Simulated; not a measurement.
# Zr: stress in a strained cell

Aim: deform Zr (zz strain of -2 %) and compute stress, forces and field gradients with LAPW, PAW and all-electron datasets made for the crystal.

Computed with an electronic-structure code (DFT PBE, scalar-relativistic, unless a step's input says otherwise).

## 1. The structure to begin with

The structure is cubic, space group Im-3m (No. 229). Conventional cell: a = 3.620 Å, b = 3.620 Å, c = 3.620 Å, α = 90.00°, β = 90.00°, γ = 90.00°. Zr (site symmetry m-3m) has 8 Zr at 3.14 Å as nearest neighbours.

As a file:

```cif
data_structure
_symmetry_space_group_name_H-M 'Im-3m'
_symmetry_Int_Tables_number 229
_cell_length_a 3.6200
_cell_length_b 3.6200
_cell_length_c 3.6200
_cell_angle_alpha 90.000
_cell_angle_beta 90.000
_cell_angle_gamma 90.000
_cell_volume 47.44
loop_
_atom_site_label
_atom_site_type_symbol
_atom_site_symmetry_multiplicity
_atom_site_Wyckoff_symbol
_atom_site_fract_x
_atom_site_fract_y
_atom_site_fract_z
_atom_site_occupancy
Zr1 Zr 2 a 0.00000 0.00000 0.00000 1
```

The file gives the conventional cell by its symmetry; the runs use the cell typed in the input.

## 2. After the deformation

Space group Im-3m before, I4/mmm after.

## 3. Full-potential LAPW

input.yaml

```yaml
crystal:
  lattice:
    - [-1.81, 1.81, 1.7738]
    - [1.81, -1.81, 1.7738]
    - [1.81, 1.81, -1.7738]
  atoms:
    - { symbol: Zr, position: [0.0, 0.0, 0.0] }
kpoints:
  mp_grid: { grid: [14, 14, 14] }
  band_path:
    path:
      - [0.0, 0.0, 0.0]
      - [0.0, 0.0, 0.5]
      - [-0.5, 0.5, 0.5]
      - [0.0, 0.0, 0.0]
      - [0.4901, 0.4901, -0.4901]
      - [-0.4901, 0.5099, 0.4901]
      - [-0.5, 0.5, 0.5]
      - [0.0, 0.0, 0.5]
      - [0.25, 0.25, 0.25]
    npoints: 5
scf:
  occupations: { method: fermi_dirac, width: 0.08 }
hamiltonian:
  xc: pbe
  pseudopotentials: { kind: all_electron, lapw: { basis_error: 0.0005 } }
output:
  forces: true
  stress: true
  eigenvalues: true
```

On the command line:

```sh
> dft run input.yaml --threads 1 --pin off --max-ram 3072MiB --backend cpu --events-out ev --progress --plain --runs-dir out
```

The log of the run (excerpt; [...] marks lines left out):

```text
LAPW: plane waves up to 7.143 Å⁻¹, error target 5.0e-4 eV per atom; small_component_spin mean_spin; Zr in spheres of 1.557 Å, 28 of its electrons in bands, Dirac shells []
[...]
Pseudopotentials: kind: all_electron
Pseudopotential: Zr, LAPW, valence charge 28, Koelling and Harmon's equation, gaussian nucleus
Functional definition: PBE
[...]
Crystal: 1 atoms, lattice volume = 23.245 Å³
Basis set: ecut = 194.40863676656798 eV, 141 PW (Γ), exchange–correlation at level 2
Bands: 18, of which v1, the nominal top of the filled ones, is band 14 counted from 1 (13 counted from 0)
Symmetry: 16 space group operations
Space group: I4/mmm (ITA 139), of the structure as read, at distance tolerance 2.9e-5 Å
k-points: 244 of 2744
[...]
SCF iter   1: F=—  HF=-97927.110971 eV  |F-HF|=—  |Δ(HF+E_count)|=         —  Δρ=1.39e-2  dr2=4.02e-2  ethr=1.42e-4  ⟨swp⟩=3.0  Hψ=28364  notcnv=0
[...]
the basis was enlarged: its passes take 170.6 KiB over the memory plan, 1 of 1 planned eigensolver slots
[...]
SCF iter   7: F=-97927.045702 eV  HF=-97927.045702 eV  |F-HF|=6.40e-10  |Δ(HF+E_count)|=   1.04e-7  Δρ=9.95e-6  dr2=1.47e-8  ethr=6.79e-9  ⟨swp⟩=2.0  Hψ=13077  notcnv=0
[...]
NSCF: frozen V_eff on 41 k-points
SCF converged after 7 iterations
Free energy (F): -97927.045702 eV
[...]
E sigma→0 (E₀):  -97927.025766 eV
Entropy (-TS):   -0.039871 eV (-39.871 meV/atom)
Fermi energy:    15.516168 eV
[...]
--- Forces (eV/Å), atoms counted from 1 ---
  atom   1  Zr    -0.00000000     0.00000000    -0.00000000
[...]
--- Stress (GPa, compression-positive) ---
       -1.334120       0.000000      -0.000000
        0.000000      -1.334120       0.000000
       -0.000000       0.000000      -1.535390
  P = ⅓ Tr σ = -1.4012 GPa (-14.012 kbar)
--- Band table (eV; the first three rows and the last of 244) ---
  k-point 0: bands = ["-295.7231", "-295.7220", "-295.7220", "-152.8775", "-152.8772", "-152.8751", "-152.8751", "-152.8738", "-32.9608", "-10.4790", "-10.4790", "-10.4768", "10.1523", "16.5087", "16.7086", "16.7086", "18.9746", "19.2451"]
[...]
```

It took 19 s on 1 thread of Arm Neoverse V2, shared host; peak memory 0.37 GiB.

Result: pressure -1.40 GPa; no gap.

## 4. Frozen-core PAW

input.yaml

```yaml
crystal:
  lattice:
    - [-1.81, 1.81, 1.7738]
    - [1.81, -1.81, 1.7738]
    - [1.81, 1.81, -1.7738]
  atoms:
    - { symbol: Zr, position: [0.0, 0.0, 0.0] }
kpoints:
  mp_grid: { grid: [14, 14, 14] }
scf:
  occupations: { method: fermi_dirac, width: 0.08 }
hamiltonian:
  xc: pbe
  pseudopotentials: { kind: paw }
output:
  forces: true
  stress: true
  eigenvalues: true
  efg: { contact_densities: true }
```

On the command line:

```sh
> dft run input.yaml --threads 1 --pin off --max-ram 3072MiB --backend cpu --events-out ev --progress --plain --runs-dir out
```

The log of the run (excerpt; [...] marks lines left out):

```text
Zr: output.efg is read without spin–orbit coupling, which moves field gradients at and beside such atoms by some per cent and up to a factor of two; PAW files take it under magnetization.noncollinear and magnetization.spin_orbit
[...]
Pseudopotentials: kind: paw
Pseudopotential: Zr, paw, valence charge 12, recommended cutoff 420 eV (normal)
Functional definition: PBE
[...]
Crystal: 1 atoms, lattice volume = 23.245 Å³
Basis set: ecut = 420 eV, 441 PW (Γ), exchange–correlation on 48×48×48 points (8 copies of the dense FFT grid, shifted against one another)
Bands: 10, of which v1, the nominal top of the filled ones, is band 6 counted from 1 (5 counted from 0)
Symmetry: 16 space group operations
Space group: I4/mmm (ITA 139), of the structure as read, at distance tolerance 2.9e-5 Å
k-points: 244 of 2744
[...]
SCF converged after 6 iterations
Free energy (F): -4183.769812 eV
[...]
E sigma→0 (E₀):  -4183.749882 eV
Entropy (-TS):   -0.039860 eV (-39.860 meV/atom)
Fermi energy:    13.747311 eV
[...]
--- Forces (eV/Å), atoms counted from 1 ---
  atom   1  Zr     0.00000000     0.00000000    -0.00000000
[...]
--- Stress (GPa, compression-positive) ---
       -1.358484       0.000000       0.000000
        0.000000      -1.358484       0.000000
        0.000000       0.000000      -1.559808
  P = ⅓ Tr σ = -1.4256 GPa (-14.256 kbar)
--- PAW observables at the nuclei: V_zz in 10²¹ V/m², potentials from the cell's mean, atoms counted from 1 ---
  atom   1  Zr V_zz =    +0.174024   η = 0.0000   by run symmetry: allowed
            electrostatic potential = -5928.294792 V   contact ρ = 490534.714657 e/Å³
--- Band table (eV; the first three rows and the last of 244) ---
  k-point 0: bands = ["-34.7293", "-12.2471", "-12.2471", "-12.2450", "8.3834", "14.7398", "14.9397", "14.9397", "17.2057", "17.4761"]
[...]
```

Run time: 3.8 s. Hardware: 1 thread of Arm Neoverse V2, shared host; peak memory 0.37 GiB.

This run gives: pressure -1.43 GPa; no gap; Vzz Zr 0.17 (η = 0.00) (10²¹ V/m²).

## 5. All-electron PAW on datasets made for the crystal

Changes to input.yaml since step 4:

```diff
@@ -13,3 +13,3 @@
   xc: pbe
-  pseudopotentials: { kind: paw }
+  pseudopotentials: { kind: all_electron, datasets: crystal }
 output:
```

On the command line:

```sh
> dft run input.yaml --threads 1 --pin off --max-ram 3072MiB --backend cpu --events-out ev --progress --plain --runs-dir out
```

The log of the run (excerpt; [...] marks lines left out):

```text
[...]
band count auto-derived: 11 (N_el = 12.0; filled up to band 6; 10 by the electrons, moments and atoms)
Zr: output.efg is read without spin–orbit coupling, which moves field gradients at and beside such atoms by some per cent and up to a factor of two; PAW files take it under magnetization.noncollinear and magnetization.spin_orbit
[...]
Pseudopotentials: kind: all_electron
Pseudopotential: Zr, paw, valence charge 12, recommended cutoff 240 eV (normal), Koelling and Harmon's equation, gaussian nucleus
Functional definition: PBE
[...]
Crystal: 1 atoms, lattice volume = 23.245 Å³
Basis set: ecut = 240 eV, 201 PW (Γ), exchange–correlation on 32×32×32 points (8 copies of the dense FFT grid, shifted against one another)
Bands: 11, of which v1, the nominal top of the filled ones, is band 6 counted from 1 (5 counted from 0)
Symmetry: 16 space group operations
[...]
In the spheres:  the bands' charges fall short by 3.2e-7 e at most (sound up to 1e-3)
Fermi energy:    15.516214 eV
[...]
  The terms above E_closure are by the made datasets' own strengths, without shells solved beside the bands.
--- Forces (eV/Å), atoms counted from 1 ---
  atom   1  Zr     0.00000000     0.00000000     0.00000000
[...]
--- Stress (GPa, compression-positive) ---
       -1.333104       0.000000       0.000000
        0.000000      -1.333104       0.000000
       -0.000000      -0.000000      -1.534485
  P = ⅓ Tr σ = -1.4002 GPa (-14.002 kbar)
--- PAW observables at the nuclei: V_zz in 10²¹ V/m², potentials from the cell's mean, atoms counted from 1 ---
  atom   1  Zr V_zz =    +0.173041   η = 0.0000   by run symmetry: allowed
            electrostatic potential = -5928.291687 V   contact ρ = 490601.499903 e/Å³
--- Band table (eV; the first three rows and the last of 244) ---
  k-point 0: bands = ["-32.9605", "-10.4788", "-10.4788", "-10.4766", "10.1523", "16.5088", "16.7087", "16.7087", "18.9747"]
[...]
```

It took 8.1 s on 1 thread of Arm Neoverse V2, shared host; peak memory 0.37 GiB.

In short: pressure -1.40 GPa; no gap; Vzz Zr 0.17 (η = 0.00) (10²¹ V/m²).

## 6. Stress and forces compared

Stress (GPa, compression positive):

| method | xx | yy | zz | yz | xz | xy |
| --- | --- | --- | --- | --- | --- | --- |
| LAPW | -1.33 | -1.33 | -1.54 | 0.00 | 0.00 | 0.00 |
| PAW | -1.36 | -1.36 | -1.56 | 0.00 | 0.00 | 0.00 |
| crystal datasets | -1.33 | -1.33 | -1.53 | 0.00 | 0.00 | 0.00 |

| method | pressure (GPa) | Vzz Zr (10²¹ V/m²) | SCF cycles, all passes |
| --- | --- | --- | --- |
| LAPW | -1.40 | – | 7 |
| PAW | -1.43 | 0.17 | 6 |
| crystal datasets | -1.40 | 0.17 | 6 |

## 7. Outcome

| quantity | value |
| --- | --- |
| pressure | LAPW -1.40, PAW -1.43, crystal datasets -1.40 GPa |
| largest shear or deviatoric stress (LAPW) | 0.13 GPa |

The largest part of the stress beyond the pressure is 0.13 GPa in size, in the zz component. No run of the undeformed cell stands beside it, so the pressure holds what the given cell had before the change. PAW: stress within 0.02 GPa of LAPW. Crystal datasets: stress within 0.01 GPa of LAPW.
